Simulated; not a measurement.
# Mo2Br: one candidate of a structure search, part 2 of 2

Aim: relax a trial structure of Mo2Br and see where it ends.

DFT PBE, scalar-relativistic, plane waves, PAW.

### 4 Full relaxation

The end of the coarse run is made exact in the group found at a tolerance of 0.06 Å and reduced to its primitive cell. The moments had died out, so spin is switched off.

input.yaml

```yaml
crystal:
  lattice:
    - [0.0, 3.8097536395, 3.8097536395]
    - [3.8097536395, 0.0, 3.8097536395]
    - [3.8097536395, 3.8097536395, 0.0]
  atoms:
    - { symbol: Mo, position: [0.125, 0.125, 0.625] }
    - { symbol: Mo, position: [0.125, 0.625, 0.125] }
    - { symbol: Mo, position: [0.125, 0.125, 0.125] }
    - { symbol: Mo, position: [0.625, 0.125, 0.125] }
    - { symbol: Br, position: [0.75, 0.75, 0.75] }
    - { symbol: Br, position: [0.5, 0.5, 0.5] }
basis:
  ecutwfc: 420
kpoints:
  mp_grid: { grid: [8, 8, 8] }
hamiltonian:
  xc: pbe
scf:
  occupations: { method: gaussian, width: 0.1 }
output:
  forces: true
  stress: true
  eigenvalues: true
  write_density: true
  write_potential: true
  elf: true
  volumetric_format: npy
relax:
  adjacent_minimum: "off"
  f_tol: 0.01
  max_steps: 80
  cell: { stress_tol: 0.05 }
```

Command:

```
> dft run input.yaml --threads 1 --pin off --max-ram 2560MiB --backend cpu --events-out ev --progress --plain --runs-dir out
```

Standard output (excerpt; [...] marks lines left out):

```text
Warning: RAYON_NUM_THREADS=1 ignored (pool sized by the plan → 1); use --threads N
[...]
Pseudopotentials: kind: paw
Pseudopotential: Mo, paw, valence charge 14, recommended cutoff 420 eV (normal), Mo.paw
Pseudopotential: Br, paw, valence charge 7, recommended cutoff 420 eV (normal), Br.paw
Functional definition: PBE
[...]
Crystal: 6 atoms, lattice volume = 110.591 Å³
Basis set: ecut = 420 eV, 2109 PW (Γ), exchange–correlation on 80×80×80 points (8 copies of the dense FFT grid, shifted against one another)
Bands: 42, of which v1, the nominal top of the filled ones, is band 35 counted from 1 (34 counted from 0)
Symmetry: 48 space group operations
Space group: Fd-3m (ITA 227), of the structure as read, at distance tolerance 4.8e-5 Å
k-points: 29 of 512
[...]
SCF iter   1: F=—  HF=-25382.997326 eV  |F-HF|=—  |Δ(HF+E_count)|=         —  Δρ=5.36e-3  dr2=8.07e-2  ethr=1.77e-3  ⟨swp⟩=6.7  Hψ=4601  notcnv=0
[...]
        0.000000      -0.002462      -0.000000
        0.000000      -0.000000      -0.002462
  P = ⅓ Tr σ = -0.0025 GPa (-0.025 kbar)
--- Band table (eV; the first three rows and the last of 29) ---
[...]
--- Relaxed structure (3 steps of the walk, 3 accepted, 1 SCFs on fresh bases) ---
  F+E_penalty+E_count = -25382.98082610 eV   max|allowed force component| = 8.327e-17 eV/Å   (the final SCF, on the basis selected at the relaxed cell)
  cell:  # Å, volume = 111.0034 Å³
    - [-3.0572232197373535e-34, 3.8144809289795973, 3.8144809289795973]
    - [3.8144809289795973, 1.031812836661357e-33, 3.8144809289795973]
    - [3.8144809289795973, 3.8144809289795973, 0.0]
  atoms:
    - { symbol: Mo, position: [0.125, 0.125, 0.6250000000000001] }
    - { symbol: Mo, position: [0.125, 0.6250000000000001, 0.12499999999999994] }
    - { symbol: Mo, position: [0.125, 0.125, 0.125] }
    - { symbol: Mo, position: [0.6250000000000001, 0.125, 0.12499999999999994] }
    - { symbol: Br, position: [0.7500000000000001, 0.7500000000000001, 0.7500000000000001] }
    - { symbol: Br, position: [0.5, 0.5, 0.5] }
```

Wall time 66 s (1 thread of Intel Xeon at 2.50GHz (Skylake/Cascade Lake), shared host); peak memory 0.47 GiB.

Relaxation path:

```csv
step,E - E(step 1) (eV/cell),largest force component (eV/Å),pressure (GPa),volume (Å³)
1,0.0000,0.0000,0.44,110.59
2,0.0000,0.0000,-0.37,111.35
3,-0.0005,0.0000,0.00,111.00
4,-0.0006,0.0000,0.00,111.00
```

Step 1 is the start. Step 4 repeats the geometry before it on a plane-wave basis chosen anew for that cell, so its energy need not be comparable with the rows above.

Lengths and angles in the start's conventional setting:

|  | before | after | change |
| --- | --- | --- | --- |
| a (Å) | 7.620 | 7.629 | +0.1 % |
| b (Å) | 7.620 | 7.629 | +0.1 % |
| c (Å) | 7.620 | 7.629 | +0.1 % |
| volume (Å³/atom) | 18.43 | 18.50 | +0.4 % |
| shortest distance (Å) | 2.694 | 2.697 | +0.1 % |
| space group (0.01 Å) | Fd-3m | Fd-3m | same |

The run keeps the 48 symmetry operations of the start, so it could not have lowered the symmetry.

Axes a, b and c in the maps are those of this run's conventional cell (a, b, c = 7.629, 7.629, 7.629 Å).

Density in a lattice plane of the grid's cell (edges 7.63 and 7.63 Å, at 0.125 of the third edge), which holds Mo.

Ten even steps from ' ' (0.11 e/Å³) to '@' (6.51 e/Å³):
```
                                      ..==**==::
                                    ..==@@@@@@==
                                    ..==%%@@@@==
                                      ::==**==..
                              ..          ..    
                          ..==**==::            
                          ==@@@@%%==..          
                          ==@@@@@@==..          
                          ::==**==..            
                                                
              ..==**==::                        
            ..==@@@@@@==                        
            ..==%%@@@@==                        
              ::==**==..                        
      ..          ..                            
  ..==**==::                                    
  ==@@@@%%==..                                  
  ==@@@@@@==..                                  
  ::==**==..                                    
                                                
```
Columns run along the first of these edges and rows up along the second, over one cell in 24 and 20 even steps from the bottom left corner. Atoms in the plane (fractional): Mo at (0.38, 0.38), Mo at (0.88, 0.88), Mo at (0.12, 0.12), Mo at (0.62, 0.62).

ELF in the same plane.

Ten even steps from ' ' (0.09) to '@' (0.82):
```
::--::..          ::++%%@@%%**--..  ..++%%%%%%++
::::::::..::::..    ::==**++--::..  ::####++####
::....::--++**++::    ..::::..::::::--####++####
    ..--**%%@@%%++::          ..::--::++##%%##==
    ..--##@@@@@@##--..      ::----::::::----::  
      ::++%%@@%%**--..    ==##%%##++::--::..    
::..    ::++**++--::....::####++####--::::::..::
**==::    ..::::..::::::::####++####::  ..::--++
@@%%++::          ..::--::++%%%%%%++..  ..--**%%
@@@@##--..      ..::::::::::::::..      ..--##@@
@@%%**--..  ..++%%%%%%++::--::..          ::++%%
**++--::..  ::####++####::::::::..::::..    ::==
::::..::::::--####++####::....::--++**++::    ..
      ..::--::++##%%##==    ..--**%%@@%%++::    
    ::----::::::----::      ..--##@@@@@@##--..  
  ==##%%##++::--::..          ::++%%@@%%**--..  
::####++####--::::::..::::..    ::++**++--::....
::####++####::  ..::--++**==::    ..::::..::::::
::++%%%%%%++..  ..--**%%@@%%++::          ..::--
::::::::..      ..--##@@@@@@##--..      ..::::::
```
Columns run along the first of these edges and rows up along the second, over one cell in 24 and 20 even steps from the bottom left corner. Atoms in the plane (fractional): Mo at (0.38, 0.38), Mo at (0.88, 0.88), Mo at (0.12, 0.12), Mo at (0.62, 0.62).

Both are smooth fields of the valence electrons: close to the nuclei they are not physical.

The highest ELF values outside the cores: 0.87 in the shell around Br, 0.8 Å from Br; 0.49 between the atoms, 1.7 Å from Mo.

### 5 Outcome

This closing draws on all 2 parts. Changes of volume or cell count from the first structure of part 1.

| quantity | value |
| --- | --- |
| symmetry at the end (tolerance 0.05 Å) | space group Fd-3m (No. 227) |
| conventional cell | a = 7.629 Å, b = 7.629 Å, c = 7.629 Å, α = 90.00°, β = 90.00°, γ = 90.00° |
| volume | 18.50 Å³/atom |
| energy over the elements | +1.25 eV/atom |
| gap on the mesh | none (metal) |

The space group Fd-3m (No. 227) is kept, and the volume per atom shrinks by 15.2 % from the first guess. With a positive formation energy it can't be a ground state. No finished test with a distortion of lower symmetry is shown, so the end may be a saddle point. Other magnetic orders were not searched.
